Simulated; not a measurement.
# ZrAlN3: what a guessed cell relaxes into, part 3 of 3

Aim: relax a trial structure of ZrAlN3 and see where it ends.

DFT PBE, scalar-relativistic, plane waves, PAW. Earlier steps stand in the parts before.

### 5 Full relaxation

The end of the coarse run is made exact in the group found at a tolerance of 0.06 Å and reduced to its primitive cell.

Input file input.yaml:

```yaml
crystal:
  lattice:
    - [2.9546590636, 1.7058732057, 2.7058141278]
    - [-2.9546590636, 1.7058732057, 2.7058141278]
    - [0.0, -3.4117464114, 2.7058141278]
  atoms:
    - { symbol: Zr, position: [0.472436399, 0.472436399, 0.472436399] }
    - { symbol: Al, position: [0.132554238, 0.132554238, 0.132554238] }
    - { symbol: "N", position: [0.9498208831, 0.4046047399, 0.4046047399] }
    - { symbol: "N", position: [0.4046047399, 0.9498208831, 0.4046047399] }
    - { symbol: "N", position: [0.4046047399, 0.4046047399, 0.9498208831] }
basis:
  ecutwfc: 420
kpoints:
  mp_grid: { grid: [12, 12, 12] }
hamiltonian:
  xc: pbe
scf:
  occupations: { method: gaussian, width: 0.1 }
output:
  forces: true
  stress: true
  eigenvalues: true
relax:
  adjacent_minimum: "off"
  f_tol: 0.01
  max_steps: 80
  cell: { stress_tol: 0.05 }
```

Run with:

```bash
$ dft run input.yaml --threads 1 --pin off --max-ram 2560MiB --backend cpu --events-out ev --progress --plain --runs-dir out
```

Output:

```text
Warning: RAYON_NUM_THREADS=1 ignored (pool sized by the plan → 1); use --threads N
Engine: dft, x86_64-unknown-linux-gnu
Pseudopotentials: kind: paw
Pseudopotential: Zr, paw, valence charge 12, recommended cutoff 420 eV (normal), Zr.paw
Pseudopotential: Al, paw, valence charge 3, recommended cutoff 420 eV (normal), Al.paw
Pseudopotential: N, paw, valence charge 5, recommended cutoff 420 eV (normal), N.paw
Functional definition: PBE
  parameter kappa = 0.804
  parameter beta = 0.06672455060314922
  exchange = pbe_x(kappa = kappa, mu = beta*pi^2/3)
  correlation = pbe_c(beta = beta)
Crystal: 5 atoms, lattice volume = 81.828 Å³
Basis set: ecut = 420 eV, 1593 PW (Γ), exchange–correlation on 60×60×60 points (8 copies of the dense FFT grid, shifted against one another)
Bands: 20, of which v1, the nominal top of the filled ones, is band 15 counted from 1 (14 counted from 0)
Symmetry: 6 space group operations
Space group: R3m (ITA 160), of the structure as read, at distance tolerance 4.3e-5 Å
k-points: 189 of 1728 (time reversal used)
Non-local potential: Zr, projectors of the file, l = 0: 3, l = 1: 2, l = 2: 2, l = 3: 2
Non-local potential: Al, projectors of the file, l = 0: 2, l = 1: 2, l = 2: 1
Non-local potential: N, projectors of the file, l = 0: 2, l = 1: 2, l = 2: 1
PAW form: soft (Blöchl's): semilocal exchange-correlation on the pseudo side does not see the compensation charge
PAW one-centre angular grid: Zr, 590 points (default); XC on 64 Gauss nodes
PAW one-centre angular grid: Al, 110 points (default); XC on 64 Gauss nodes
PAW one-centre angular grid: N, 110 points (default); XC on 64 Gauss nodes
Initial density: superposition of atomic densities (neutral atoms: chi_scale 0, normalization atom), corrected by the library's trained network
Initial wavefunctions: pseudopotential atomic-orbital guess
Functional: x = pbe(κ = 0.804, μ = 0.2195149727645171), c = pbe(β = 0.06672455060314922)
SCF iter   1: F=—  HF=-5873.178808 eV  |F-HF|=—  |Δ(HF+E_count)|=         —  Δρ=6.28e-3  dr2=4.35e-2  ethr=1.77e-3  ⟨swp⟩=5.2  Hψ=18931  notcnv=0
preconditioner: auto → LDOS  [metal: Δε(μ)=0.003 eV  Ē_g=8.443 eV  σ=0.100 eV  W_gap=0.01  n_scr=18 (ndim 8)  ℏωp=19.3 eV  f_vac=0.066  D(μ)=2.85/eV (n_scr^D=20)  β→1.0]
SCF iter   2: F=—  HF=-5873.174369 eV  |F-HF|=—  |Δ(HF+E_count)|=   4.44e-3  Δρ=3.59e-3  dr2=1.07e-2  ethr=1.45e-4  ⟨swp⟩=2.0  Hψ=7701  notcnv=0  defer=51
SCF iter   3: F=—  HF=-5873.172359 eV  |F-HF|=—  |Δ(HF+E_count)|=   2.01e-3  Δρ=5.54e-4  dr2=3.06e-4  ethr=3.57e-5  ⟨swp⟩=2.2  Hψ=6077  notcnv=0  defer=51
SCF iter   4: F=—  HF=-5873.172325 eV  |F-HF|=—  |Δ(HF+E_count)|=   3.43e-5  Δρ=1.70e-4  dr2=2.29e-5  ethr=1.02e-6  ⟨swp⟩=2.0  Hψ=6316  notcnv=0  defer=51
SCF iter   5: F=—  HF=-5873.172488 eV  |F-HF|=—  |Δ(HF+E_count)|=   1.63e-4  Δρ=3.47e-5  dr2=6.09e-7  ethr=7.63e-8  ⟨swp⟩=2.0  Hψ=6421  notcnv=0  defer=51
SCF iter   6: F=-5873.172489 eV  HF=-5873.172489 eV  |F-HF|=3.88e-8  |Δ(HF+E_count)|=   9.82e-7  Δρ=6.85e-6  dr2=1.84e-8  ethr=3.33e-10  ⟨swp⟩=5.9  Hψ=16843  notcnv=0
SCF 1 converged in 6 iterations: F = -5873.172489 eV  dr2 = 1.84e-8
relax step   1: F+E_penalty+E_count = -5873.17248926 eV  Δ(F+E_penalty+E_count) = +0.000e0 eV  max|allowed force component| = 2.533e-2 eV/Å  Δτ_max = 0.0000 Å  P = +0.142 GPa  Ω = 81.828 Å³  (6 SCF iters, dr2 threshold 1.00e-7 eV, accepted)
Crystal: 5 atoms, lattice volume = 82.144 Å³
Initial density: handed on by an earlier stage of this run
Initial wavefunctions: those handed on with the density
iter 1 solved again at ethr=1.38e-6 eV; its pass at ethr=3.10e-3 eV (dr2=4.15e-4 eV) is discarded
SCF iter   1: F=—  HF=-5873.172615 eV  |F-HF|=—  |Δ(HF+E_count)|=         —  Δρ=8.64e-4  dr2=3.73e-4  ethr=1.38e-6  ⟨swp⟩=2.0  Hψ=22483  notcnv=0
preconditioner: auto → LDOS  [metal: Δε(μ)=0.021 eV  Ē_g=8.384 eV  σ=0.100 eV  W_gap=0.12  n_scr=18 (ndim 8)  ℏωp=19.2 eV  f_vac=0.070  D(μ)=2.81/eV (n_scr^D=20)  β→1.0]
SCF iter   2: F=—  HF=-5873.172818 eV  |F-HF|=—  |Δ(HF+E_count)|=   2.03e-4  Δρ=2.36e-4  dr2=3.14e-5  ethr=1.24e-6  ⟨swp⟩=2.1  Hψ=6473  notcnv=0
SCF iter   3: F=—  HF=-5873.172816 eV  |F-HF|=—  |Δ(HF+E_count)|=   2.56e-6  Δρ=8.86e-5  dr2=6.65e-6  ethr=1.05e-7  ⟨swp⟩=2.0  Hψ=6428  notcnv=0
SCF iter   4: F=—  HF=-5873.172814 eV  |F-HF|=—  |Δ(HF+E_count)|=   1.43e-6  Δρ=2.95e-5  dr2=6.08e-7  ethr=2.22e-8  ⟨swp⟩=2.1  Hψ=5890  notcnv=0
SCF iter   5: F=-5873.172814 eV  HF=-5873.172814 eV  |F-HF|=1.71e-8  |Δ(HF+E_count)|=   1.42e-7  Δρ=8.11e-6  dr2=3.32e-8  ethr=1.67e-9  ⟨swp⟩=5.0  Hψ=14534  notcnv=0
SCF 2 converged in 5 iterations: F = -5873.172814 eV  dr2 = 3.32e-8
relax step   2: F+E_penalty+E_count = -5873.17281418 eV  Δ(F+E_penalty+E_count) = -3.249e-4 eV  max|allowed force component| = 3.032e-2 eV/Å  Δτ_max = 0.0075 Å  P = -0.039 GPa  Ω = 82.144 Å³  energy of the carried Pulay correction = -6.873e-4 eV  (5 SCF iters, dr2 threshold 5.00e-7 eV, accepted)
Crystal: 5 atoms, lattice volume = 82.240 Å³
Basis set: ecut = 420 eV, 1605 PW (Γ), exchange–correlation on 60×60×60 points (8 copies of the dense FFT grid, shifted against one another)
iter 1 solved again at ethr=7.44e-7 eV; its pass at ethr=3.10e-3 eV (dr2=2.23e-4 eV) is discarded
SCF iter   1: F=—  HF=-5873.172561 eV  |F-HF|=—  |Δ(HF+E_count)|=         —  Δρ=7.74e-4  dr2=2.18e-4  ethr=7.44e-7  ⟨swp⟩=2.0  Hψ=21901  notcnv=0
preconditioner: auto → LDOS  [metal: Δε(μ)=0.023 eV  Ē_g=8.386 eV  σ=0.100 eV  W_gap=0.13  n_scr=20 (ndim 8)  ℏωp=19.2 eV  f_vac=0.070  D(μ)=2.80/eV (n_scr^D=20)  β→1.0]
SCF iter   2: F=—  HF=-5873.172565 eV  |F-HF|=—  |Δ(HF+E_count)|=   4.28e-6  Δρ=2.19e-4  dr2=3.49e-5  ethr=7.27e-7  ⟨swp⟩=2.0  Hψ=6284  notcnv=0
SCF iter   3: F=—  HF=-5873.172738 eV  |F-HF|=—  |Δ(HF+E_count)|=   1.73e-4  Δρ=8.81e-5  dr2=7.60e-6  ethr=1.16e-7  ⟨swp⟩=2.0  Hψ=6428  notcnv=0
SCF iter   4: F=—  HF=-5873.172735 eV  |F-HF|=—  |Δ(HF+E_count)|=   2.28e-6  Δρ=2.44e-5  dr2=4.01e-7  ethr=2.53e-8  ⟨swp⟩=2.2  Hψ=6125  notcnv=0
SCF iter   5: F=-5873.172735 eV  HF=-5873.172735 eV  |F-HF|=8.56e-9  |Δ(HF+E_count)|=   7.86e-8  Δρ=5.20e-6  dr2=1.76e-8  ethr=1.91e-10  ⟨swp⟩=5.1  Hψ=15999  notcnv=0
SCF 3 converged in 5 iterations: F = -5873.172735 eV  dr2 = 1.76e-8
relax step   3: F+E_penalty+E_count = -5873.17273522 eV  Δ(F+E_penalty+E_count) = +7.897e-5 eV  max|allowed force component| = 1.977e-2 eV/Å  Δτ_max = 0.0063 Å  P = +0.041 GPa  Ω = 82.240 Å³  energy of the carried Pulay correction = -8.959e-4 eV  (5 SCF iters, dr2 threshold 5.74e-8 eV, accepted)
Crystal: 5 atoms, lattice volume = 82.279 Å³
iter 1 solved again at ethr=6.86e-8 eV; its pass at ethr=3.10e-3 eV (dr2=2.06e-5 eV) is discarded
SCF iter   1: F=—  HF=-5873.172519 eV  |F-HF|=—  |Δ(HF+E_count)|=         —  Δρ=1.99e-4  dr2=2.09e-5  ethr=6.86e-8  ⟨swp⟩=2.5  Hψ=20998  notcnv=0
preconditioner: auto → LDOS  [metal: Δε(μ)=0.020 eV  Ē_g=8.385 eV  σ=0.100 eV  W_gap=0.11  n_scr=20 (ndim 8)  ℏωp=19.2 eV  f_vac=0.070  D(μ)=2.78/eV (n_scr^D=20)  β→1.0]
SCF iter   2: F=—  HF=-5873.172697 eV  |F-HF|=—  |Δ(HF+E_count)|=   1.78e-4  Δρ=8.50e-5  dr2=7.18e-6  ethr=6.86e-8  ⟨swp⟩=2.0  Hψ=6429  notcnv=0
SCF iter   3: F=—  HF=-5873.172695 eV  |F-HF|=—  |Δ(HF+E_count)|=   2.20e-6  Δρ=2.05e-5  dr2=2.88e-7  ethr=2.39e-8  ⟨swp⟩=2.0  Hψ=6420  notcnv=0
SCF iter   4: F=-5873.172694 eV  HF=-5873.172694 eV  |F-HF|=5.99e-9  |Δ(HF+E_count)|=   3.09e-8  Δρ=4.75e-6  dr2=1.62e-8  ethr=8.14e-11  ⟨swp⟩=3.0  Hψ=16278  notcnv=0
SCF 4 converged in 4 iterations: F = -5873.172694 eV  dr2 = 1.62e-8
relax step   4: F+E_penalty+E_count = -5873.17269449 eV  Δ(F+E_penalty+E_count) = +4.073e-5 eV  max|allowed force component| = 9.811e-3 eV/Å  Δτ_max = 0.0016 Å  P = -0.023 GPa  Ω = 82.279 Å³  energy of the carried Pulay correction = -9.814e-4 eV  (4 SCF iters, dr2 threshold 2.44e-8 eV, accepted)
Initial wavefunctions: pseudopotential atomic-orbital guess (no wavefunctions were taken with the density)
iter 1 solved again at ethr=5.37e-8 eV; its pass at ethr=3.10e-3 eV (dr2=1.61e-5 eV) is discarded
SCF iter   1: F=—  HF=-5873.173614 eV  |F-HF|=—  |Δ(HF+E_count)|=         —  Δρ=4.33e-5  dr2=1.62e-7  ethr=5.37e-8  ⟨swp⟩=3.0  Hψ=29531  notcnv=0
SCF iter   2: F=—  HF=-5873.173796 eV  |F-HF|=—  |Δ(HF+E_count)|=   1.82e-4  Δρ=7.14e-6  dr2=2.04e-8  ethr=5.39e-10  ⟨swp⟩=2.0  Hψ=6663  notcnv=0
SCF iter   3: F=—  HF=-5873.173796 eV  |F-HF|=—  |Δ(HF+E_count)|=   1.42e-9  Δρ=1.54e-6  dr2=1.12e-9  ethr=6.80e-11  ⟨swp⟩=2.0  Hψ=5865  notcnv=0
SCF iter   4: F=—  HF=-5873.173796 eV  |F-HF|=—  |Δ(HF+E_count)|=  3.73e-10  Δρ=3.39e-7  dr2=7.03e-11  ethr=3.75e-12  ⟨swp⟩=2.0  Hψ=5825  notcnv=0
SCF iter   5: F=-5873.173796 eV  HF=-5873.173796 eV  |F-HF|=2.73e-12  |Δ(HF+E_count)|=  9.09e-13  Δρ=8.42e-8  dr2=3.85e-12  ethr=1.00e-12  ⟨swp⟩=5.0  Hψ=15477  notcnv=0
SCF 5 converged in 5 iterations: F = -5873.173796 eV  dr2 = 3.85e-12
relax step   5: F+E_penalty+E_count = -5873.17379631 eV  Δ(F+E_penalty+E_count) = -1.102e-3 eV  max|allowed force component| = 9.826e-3 eV/Å  Δτ_max = 0.0000 Å  P = -0.002 GPa  Ω = 82.279 Å³  stress off target by 1.82e-2 GPa  SCF on the basis re-selected at this cell (its energy is not comparable with the rows above)  (5 SCF iters)
basis re-selected at this cell: Δ(F+E_penalty+E_count) = -1.102e-3 eV, ΔP = +0.021 GPa vs the last step (what re-selecting the basis moved, of the pressure what is left beyond the Pulay correction that the steps carried, after the strain that the cell walked since its last selection, with what the two solves' SCF thresholds leave and, on support functions, any second-order correction that the steps lacked; it is no measure of the basis error at this ecutwfc). This SCF's stress stands 1.82e-2 GPa from its target on what of the cell is left free (relax.cell.stress_tol is 5.00e-2 GPa) and its largest allowed force component is 9.83e-3 eV/Å (relax.f_tol is 1.00e-2 eV/Å): within both
SCF converged after 5 iterations
Free energy (F): -5873.173796 eV
Harris-Foulkes:  -5873.173796 eV  (|F-HF|=2.73e-12)
Internal energy: -5873.159876 eV  (E = F + TS)
E sigma→0 (E₀):  -5873.166836 eV
Entropy (-TS):   -0.013920 eV (-2.784 meV/atom)
Fermi energy:    5.106317 eV
--- Per-component energies (eV) ---
  E_band       = -201.005256
  E_kinetic    = 740.469011
  E_local      = -1956.522293  (includes V_loc(G=0)·N_el)
  E_nonlocal   = 226.036390
  E_hartree    = 686.343799
  E_xc         = -379.173412
  E_vxc        = -445.275946  (∫ρ·V_xc dr)
  E_paw        = -3800.839089  (= ΣΔE_a)
  E_vpaw       = -138.400359  (= ΣTr[D̂ρ^β])
  E_aug_tail   = 0.000293  (compensation charges beyond the density's cutoff)
  E_ewald      = -1389.474575
  E_smearing   = -0.013920  (= −TS)
  E_closure    = -0.000000  (closes the sum)
  Σ components = -5873.173796   (vs F -5873.173796, Δ=0.00e0)
--- Forces (eV/Å), atoms counted from 1 ---
  atom   1  Zr     0.00000000     0.00000000     0.00423946
  atom   2  Al     0.00000000     0.00000000     0.00982607
  atom   3  N      0.00098762     0.00057020    -0.00468905
  atom   4  N     -0.00098762     0.00057020    -0.00468905
  atom   5  N      0.00000000    -0.00114040    -0.00468905
  max |Σ_I F_I| component: 1.61e-6 eV/Å
--- Stress (GPa, compression-positive) ---
       -0.012056       0.000000       0.000000
        0.000000      -0.012056       0.000000
        0.000000       0.000000       0.018166
  P = ⅓ Tr σ = -0.0020 GPa (-0.020 kbar)
--- Band table (eV; the first three rows and the last of 189) ---
  k-point 0: bands = ["-42.2503", "-20.4050", "-20.3903", "-20.3903", "-8.7209", "-7.1139", "-7.1139", "1.6816", "3.2397", "3.2397", "3.5222", "3.5575", "3.5575", "5.0862", "5.0862", "5.6005", "6.3282", "9.3388", "9.3388", "10.2637"]
  k-point 1: bands = ["-42.2502", "-20.4079", "-20.3925", "-20.3901", "-8.6950", "-7.1118", "-7.1021", "1.6394", "3.1731", "3.2254", "3.3988", "3.5312", "3.7018", "5.0050", "5.0757", "5.5725", "6.4678", "9.2726", "9.4422", "10.1897"]
  k-point 2: bands = ["-42.2500", "-20.4193", "-20.3947", "-20.3895", "-8.6242", "-7.1059", "-7.0687", "1.5332", "3.0588", "3.1846", "3.2527", "3.4633", "3.8063", "4.8419", "5.0397", "5.5136", "6.7865", "9.1391", "9.7233", "10.1076"]
  k-point 188: bands = ["-42.2468", "-20.4871", "-20.4519", "-20.4519", "-7.7009", "-6.6406", "-6.6406", "0.8680", "1.5266", "1.7814", "1.7814", "2.7172", "2.7172", "5.2348", "5.2348", "6.2655", "6.9736", "10.3328", "10.7877", "10.7877"]
--- Relaxed structure (4 steps of the walk, 4 accepted, 1 SCFs on fresh bases) ---
  F+E_penalty+E_count = -5873.17379631 eV   max|allowed force component| = 9.826e-3 eV/Å   (the final SCF, on the basis selected at the relaxed cell)
  cell:  # Å, volume = 82.2791 Å³
    - [2.9508560220490265, 1.7036775186698334, 2.7277382268806307]
    - [-2.9508560220490265, 1.7036775186698334, 2.7277382268806307]
    - [2.2099151007290574e-18, -3.407355037339667, 2.7277382268806307]
  atoms:
    - { symbol: Zr, position: [0.4714839107631363, 0.4714839107631363, 0.4714839107631363] }
    - { symbol: Al, position: [0.13416211110822998, 0.13416211110822998, 0.13416211110822998] }
    - { symbol: N, position: [0.9485003544520231, 0.4049373117883053, 0.4049373117883052] }
    - { symbol: N, position: [0.4049373117883053, 0.9485003544520231, 0.4049373117883052] }
    - { symbol: N, position: [0.4049373117883053, 0.4049373117883053, 0.9485003544520232] }
```

It took 2.2 min on 1 thread of Intel Xeon at 2.70GHz, shared host; peak memory 0.58 GiB.

Relaxation path:

| step | E - E(step 1) (eV/cell) | largest force component (eV/Å) | pressure (GPa) | volume (Å³) |
| --- | --- | --- | --- | --- |
| 1 | 0.0000 | 0.0253 | 0.14 | 81.83 |
| 2 | -0.0003 | 0.0303 | -0.04 | 82.14 |
| 3 | -0.0002 | 0.0198 | 0.04 | 82.24 |
| 4 | -0.0002 | 0.0098 | -0.02 | 82.28 |
| 5 | -0.0013 | 0.0098 | 0.00 | 82.28 |

Step 1 is the start. Step 5 repeats the geometry before it on a plane-wave basis chosen anew for that cell, so its energy need not be comparable with the rows above.

Lengths and angles in the start's conventional setting:

|  | before | after | change |
| --- | --- | --- | --- |
| a (Å) | 5.909 | 5.902 | -0.1 % |
| b (Å) | 5.909 | 5.902 | -0.1 % |
| c (Å) | 8.117 | 8.183 | +0.8 % |
| volume (Å³/atom) | 16.37 | 16.46 | +0.6 % |
| shortest distance (Å) | 1.834 | 1.833 | 0.0 % |
| space group (0.01 Å) | R3m | R3m | same |

The run keeps the 6 symmetry operations of the start, so it could not have lowered the symmetry.

### 6 Results

This closing draws on all 3 parts. Changes of volume or cell count from the first structure of part 1.

| quantity | value |
| --- | --- |
| symmetry at the end (tolerance 0.05 Å) | space group R3m (No. 160) |
| conventional cell | a = 5.902 Å, b = 5.902 Å, c = 8.183 Å, α = 90.00°, β = 90.00°, γ = 120.00° |
| volume | 16.46 Å³/atom |
| energy over the elements (uncorrected; H, N, O, F and Cl as molecules) | +0.04 eV/atom |
| gap on the mesh | none (metal) |

In words: The space group R3m (No. 160) is kept, and the volume per atom grows by 60.3 % from the first guess. The formation energy of this structure is too near zero to say whether it is bound against the elements. No finished test with a distortion of lower symmetry is shown, so the end may be a saddle point. Other magnetic orders were not searched.
